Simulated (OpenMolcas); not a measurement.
# Pm²⁺ among point charges: CASSCF levels and susceptibility

Aim: the splitting of the states of Pm²⁺ in the field of 3 point charges, its lowest levels with spin-orbit coupling and its magnetic susceptibility.

Program: OpenMolcas 26.06. Level of theory: state-averaged CASSCF, spin-orbit coupling by RASSI with atomic mean-field integrals. These are calculated values, not measurements, unless marked.

**1. The system**

- Species: Pm²⁺ (promethium, Z = 61, 59 electrons)
- Basis: ANO-RCC-VDZP [7s6p4d2f1g], 68 functions
- Scalar Hamiltonian: DKH2, point nucleus
- Inactive shells: 1s 2s 2p 3s 3p 3d 4s 4p 4d 5s 5p
- Active space: 5 electrons in 7 orbitals (4f)
- Some configurations of this space: 4f⁵
- Orbitals: optimised for the highest spin of each parity, averaged over all roots

Outer shells as boxes (Hund's rule):

4f5
```
4f [↑ ][↑ ][↑ ][↑ ][↑ ][  ][  ]
```

The ion sits among 3 point charges of -0.5 e arranged as a planar triangle (D3h), 3.07 Å from the ion.

The work runs as a chain of OpenMolcas steps in one folder; each step below is one input file. Labels, J, g values, rates, χT and fits are worked out afterwards by a script from the matrices that RASSI stores.

**2. GATEWAY and SEWARD: basis and integrals**

a.inp reads:

```
&GATEWAY
Coord
1

Pm 0.0 0.0 0.0
Basis=ANO-RCC-VDZP
Group=NoSym
NoMove
AngMom=0.0 0.0 0.0
AMFI
XField
3 Angstrom 0
3.070000 0.000000 0.000000 -0.500000
-1.535000 2.658698 0.000000 -0.500000
-1.535000 -2.658698 0.000000 -0.500000
&SEWARD
```

The run is started by

```sh
> OMP_NUM_THREADS=1 MOLCAS_MEM=2252 MOLCAS_PROJECT=a pymolcas a.inp > a.log
```

Output:

```text
Basis set label: PM.ANO-RCC...7S6P4D2F1G.

      Electronic valence basis set:
      ------------------
      Associated Effective Charge  61.000000 au
      Associated Actual Charge     61.000000 au
      Nuclear Model: Point charge

      Shell  nPrim  nBasis  Cartesian Spherical Contaminant
         s      25       7        X
         p      22       6        X
         d      15       4                 X
         f      11       2                 X
         g       4       1                 X
                  Relativistic Douglas-Kroll-Hess integrals:
                    - DKH order of Hamiltonian: 2
                    - DKH order of Properties : 0
                  Atomic mean-field integrals
```

**3. Reference wave functions, sextets, 21 roots**

a.inp reads:

```
&RASSCF
FileOrb=start.orb
Symmetry=1
Spin=6
nActEl=5 0 0
Inactive=27
Ras2=7
CIRoot=21 21 1
SDav=21
CIMx=300
Iter=120 100
PrWF=0.3
OrbListing=Nothing
MaxOrb=0
>>> COPY $Project.JobIph JOB001
```

start.orb holds the contracted functions of the basis, ordered by shell, or the orbitals of the step before.

Output:

```text
Wave function specifications:
      -----------------------------

      Number of closed shell electrons          54
      Number of electrons in active shells       5
      Max number of holes in RAS1 space          0
      Max nr of electrons in RAS3 space          0
      Number of inactive orbitals               27
      Number of active orbitals                  7
      Number of secondary orbitals              34
      Spin quantum number                      2.5
      State symmetry                             1
Orbital specifications:
      -----------------------

      Symmetry species                           1
                                                 a
      Frozen orbitals                            0
      Inactive orbitals                         27
      Active orbitals                            7
      RAS1 orbitals                              0
      RAS2 orbitals                              7
      RAS3 orbitals                              0
      Secondary orbitals                        34
      Deleted orbitals                           0
      Number of basis functions                 68
      Number of CSFs                            21
      Number of root(s) required                21
      Iter CI   SX   CI       RASSCF       Energy    max ROT     max BLB   max BLB  Level Ln srch  Step   QN
          iter iter root      energy       change     param      element    value   shift minimum  type update
 Nr of preliminary CI iterations:   1
      Total energies have been shifted. Add               -10000.00 au
        1   1    8    0   -12.11802293    0.00E+00  -1.24E-02   24  35 1  5.49E-02*  0.66   0.00    SX    NO
        2   1    8    0   -12.12056393   -2.54E-03*  4.42E-03   24  35 1  2.33E-02*  0.63   0.00    SX    NO
        3   1    8    0   -12.12098627   -4.22E-04* -2.41E-03   24  35 1  6.05E-03*  0.65   0.00    SX    NO
        4   1    7    0   -12.12106633   -8.01E-05*  7.75E-04   24  35 1  3.14E-03*  0.64   0.00    SX    NO
        5   1    7    0   -12.12108343   -1.71E-05*  6.57E-04   19  43 1 -1.01E-03*  0.64   0.88    QN   YES
        6   1    7    0   -12.12108828   -4.85E-06*  2.93E-04   26  43 1 -3.36E-04*  0.64   1.45    LS   YES
        7   1    7    0   -12.12108879   -5.10E-07*  4.38E-04   26  43 1 -1.96E-04*  0.64   1.00    QN   YES
        8   1    6    0   -12.12108914   -3.56E-07*  4.75E-04   24  35 1 -1.57E-04*  0.64   2.09    LS   YES
        9   1    6    0   -12.12108928   -1.32E-07*  2.48E-04   25  37 1 -2.20E-04*  0.64   1.00    QN   YES
       10   1    6    0   -12.12108939   -1.10E-07*  1.81E-04   26  38 1 -9.44E-05   0.64   1.73    LS   YES
       11   1    6    0   -12.12108941   -2.37E-08* -4.98E-05   24  35 1  9.86E-05   0.64   1.00    QN   YES
       12   1    5    0   -12.12108942   -8.35E-09  -5.70E-05   24  35 1  3.90E-05   0.64   2.00    QN   YES
      Convergence after 12 iterations
       13   1    5    0   -12.12108942   -3.19E-09  -5.70E-05   24  35 1 -9.29E-06   0.64   2.00    QN   YES
      Natural orbitals and occupation numbers for root  1
      sym 1:   0.501728   0.501728   0.999998   0.999998   1.000000   0.498274   0.498274
      Natural orbitals and occupation numbers for root  2
      sym 1:   0.501728   0.498274   1.000000   0.999998   0.999998   0.501728   0.498274
      Natural orbitals and occupation numbers for root  3
      sym 1:   0.507170   0.999922   0.507170   0.999922   0.492908   1.000000   0.492908
::    RASSCF root number  1 Total energy: -10012.14947197
::    RASSCF root number  2 Total energy: -10012.14947197
::    RASSCF root number  3 Total energy: -10012.14891545
::    RASSCF root number  4 Total energy: -10012.14891545
::    RASSCF root number  5 Total energy: -10012.14843222
::    RASSCF root number  6 Total energy: -10012.14840963
::    RASSCF root number  7 Total energy: -10012.14804895
::    RASSCF root number  8 Total energy: -10012.14804895
::    RASSCF root number  9 Total energy: -10012.14782162
::    RASSCF root number 10 Total energy: -10012.14782162
::    RASSCF root number 11 Total energy: -10012.14774543
::    RASSCF root number 12 Total energy: -10012.12144624
::    RASSCF root number 13 Total energy: -10012.12135197
::    RASSCF root number 14 Total energy: -10012.12135197
::    RASSCF root number 15 Total energy: -10012.12108730
::    RASSCF root number 16 Total energy: -10012.12108730
::    RASSCF root number 17 Total energy: -10012.12062813
::    RASSCF root number 18 Total energy: -10012.12061951
::    RASSCF root number 19 Total energy: -10012.02188456
::    RASSCF root number 20 Total energy: -10012.02015882
::    RASSCF root number 21 Total energy: -10012.02015882
```

**4. CASSCF: quartets, 162 roots**

a.inp reads:

```
&RASSCF
FileOrb=start.orb
Symmetry=1
Spin=4
nActEl=5 0 0
Inactive=27
Ras2=7
CIRoot=162 162 1
SDav=224
CIMx=300
Iter=120 100
PrWF=0.3
OrbListing=Nothing
MaxOrb=0
CIOnly
>>> COPY $Project.JobIph JOB002
```

The run is started by

```sh
> OMP_NUM_THREADS=1 MOLCAS_MEM=2252 MOLCAS_PROJECT=a pymolcas a.inp > a.log
```

Output:

```text
Wave function specifications:
      -----------------------------

      Number of closed shell electrons          54
      Number of electrons in active shells       5
      Max number of holes in RAS1 space          0
      Max nr of electrons in RAS3 space          0
      Number of inactive orbitals               27
      Number of active orbitals                  7
      Number of secondary orbitals              34
      Spin quantum number                      1.5
      State symmetry                             1
Orbital specifications:
      -----------------------

      Symmetry species                           1
                                                 a
      Frozen orbitals                            0
      Inactive orbitals                         27
      Active orbitals                            7
      RAS1 orbitals                              0
      RAS2 orbitals                              7
      RAS3 orbitals                              0
      Secondary orbitals                        34
      Deleted orbitals                           0
      Number of basis functions                 68
      Number of CSFs                           224
      Number of root(s) required               162
      Iter CI   SX   CI       RASSCF       Energy    max ROT     max BLB   max BLB  Level Ln srch  Step   QN
          iter iter root      energy       change     param      element    value   shift minimum  type update
 Nr of preliminary CI iterations:   1
        1   1    0    0-10012.01061961    0.00E+00   0.00E+00   31  56 1 -1.01E-02*  0.00   0.00    SX    NO
      Natural orbitals and occupation numbers for root  1
      sym 1:   0.625321   0.554327   0.824102   0.996801   0.824102   0.554327   0.621019
      Natural orbitals and occupation numbers for root  2
      sym 1:   0.624582   0.554326   0.824105   0.996802   0.824105   0.554326   0.621755
      Natural orbitals and occupation numbers for root  3
      sym 1:   0.584502   0.823519   0.749511   0.690674   0.749511   0.821818   0.580465
::    RASSCF root number  1 Total energy: -10012.05857856
::    RASSCF root number  2 Total energy: -10012.05857855
::    RASSCF root number  3 Total energy: -10012.05835931
::    RASSCF root number  4 Total energy: -10012.05835931
::    RASSCF root number  5 Total energy: -10012.05814058
::    RASSCF root number  6 Total energy: -10012.05814058
::    RASSCF root number  7 Total energy: -10012.05794551
::    RASSCF root number  8 Total energy: -10012.05794268
::    RASSCF root number  9 Total energy: -10012.05778855
::    RASSCF root number 10 Total energy: -10012.05778855
::    RASSCF root number 11 Total energy: -10012.05768813
::    RASSCF root number 12 Total energy: -10012.05768813
::    RASSCF root number 13 Total energy: -10012.05765326
::    RASSCF root number 14 Total energy: -10012.05713889
::    RASSCF root number 15 Total energy: -10012.05712446
::    RASSCF root number 16 Total energy: -10012.05707511
::    RASSCF root number 17 Total energy: -10012.05707511
::    RASSCF root number 18 Total energy: -10012.05699214
::    RASSCF root number 19 Total energy: -10012.05699214
::    RASSCF root number 20 Total energy: -10012.05695314
::    RASSCF root number 21 Total energy: -10012.05691741
::    RASSCF root number 22 Total energy: -10012.05690904
::    RASSCF root number 23 Total energy: -10012.05690904
::    RASSCF root number 24 Total energy: -10012.05688017
::    RASSCF root number 25 Total energy: -10012.05688017
::    RASSCF root number 26 Total energy: -10012.05683509
::    RASSCF root number 27 Total energy: -10012.05681890
::    RASSCF root number 28 Total energy: -10012.05674548
::    RASSCF root number 29 Total energy: -10012.05674548
::    RASSCF root number 30 Total energy: -10012.05663006
```

CIOnly: the orbitals of an earlier block are kept, and only the CI is solved.

**5. Reference wave functions, doublets, 162 roots**

a.inp reads:

```
&RASSCF
FileOrb=start.orb
Symmetry=1
Spin=2
nActEl=5 0 0
Inactive=27
Ras2=7
CIRoot=162 162 1
SDav=490
CIMx=300
Iter=120 100
PrWF=0.3
OrbListing=Nothing
MaxOrb=0
CIOnly
>>> COPY $Project.JobIph JOB003
```

Output:

```text
Wave function specifications:
      -----------------------------

      Number of closed shell electrons          54
      Number of electrons in active shells       5
      Max number of holes in RAS1 space          0
      Max nr of electrons in RAS3 space          0
      Number of inactive orbitals               27
      Number of active orbitals                  7
      Number of secondary orbitals              34
      Spin quantum number                      0.5
      State symmetry                             1
Orbital specifications:
      -----------------------

      Symmetry species                           1
                                                 a
      Frozen orbitals                            0
      Inactive orbitals                         27
      Active orbitals                            7
      RAS1 orbitals                              0
      RAS2 orbitals                              7
      RAS3 orbitals                              0
      Secondary orbitals                        34
      Deleted orbitals                           0
      Number of basis functions                 68
      Number of CSFs                           490
      Number of root(s) required               162
      Iter CI   SX   CI       RASSCF       Energy    max ROT     max BLB   max BLB  Level Ln srch  Step   QN
          iter iter root      energy       change     param      element    value   shift minimum  type update
 Nr of preliminary CI iterations:   1
        1   1    0    0-10011.98317445    0.00E+00   0.00E+00   31  56 1 -1.29E-02*  0.00   0.00    SX    NO
      Natural orbitals and occupation numbers for root  1
      sym 1:   0.796740   0.864523   0.487587   0.916639   0.586706   0.817034   0.530771
      Natural orbitals and occupation numbers for root  2
      sym 1:   0.796727   0.865437   0.588761   0.816562   0.490618   0.916197   0.525698
      Natural orbitals and occupation numbers for root  3
      sym 1:   0.712682   0.836704   0.639381   0.684298   0.629675   0.933618   0.563641
::    RASSCF root number  1 Total energy: -10012.01276568
::    RASSCF root number  2 Total energy: -10012.01276568
::    RASSCF root number  3 Total energy: -10012.01276499
::    RASSCF root number  4 Total energy: -10012.01276499
::    RASSCF root number  5 Total energy: -10012.01275947
::    RASSCF root number  6 Total energy: -10012.01274589
::    RASSCF root number  7 Total energy: -10012.01274399
::    RASSCF root number  8 Total energy: -10012.01274126
::    RASSCF root number  9 Total energy: -10012.01273090
::    RASSCF root number 10 Total energy: -10012.01273090
::    RASSCF root number 11 Total energy: -10012.01271875
::    RASSCF root number 12 Total energy: -10012.01271875
::    RASSCF root number 13 Total energy: -10012.01271222
::    RASSCF root number 14 Total energy: -10012.01269782
::    RASSCF root number 15 Total energy: -10012.01269782
::    RASSCF root number 16 Total energy: -10012.01262370
::    RASSCF root number 17 Total energy: -10012.01262370
::    RASSCF root number 18 Total energy: -10012.00682737
::    RASSCF root number 19 Total energy: -10012.00682737
::    RASSCF root number 20 Total energy: -10012.00677106
::    RASSCF root number 21 Total energy: -10012.00677101
::    RASSCF root number 22 Total energy: -10012.00669577
::    RASSCF root number 23 Total energy: -10012.00669577
::    RASSCF root number 24 Total energy: -10012.00660860
::    RASSCF root number 25 Total energy: -10012.00660860
::    RASSCF root number 26 Total energy: -10012.00652687
::    RASSCF root number 27 Total energy: -10012.00651640
::    RASSCF root number 28 Total energy: -10012.00644826
::    RASSCF root number 29 Total energy: -10012.00644826
::    RASSCF root number 30 Total energy: -10012.00639966
```

CIOnly: the orbitals of an earlier block are kept, and only the CI is solved.

[end of part 1 of 2]

Run time: the OpenMolcas run behind this took 83 s of wall time on one thread (processor not recorded).
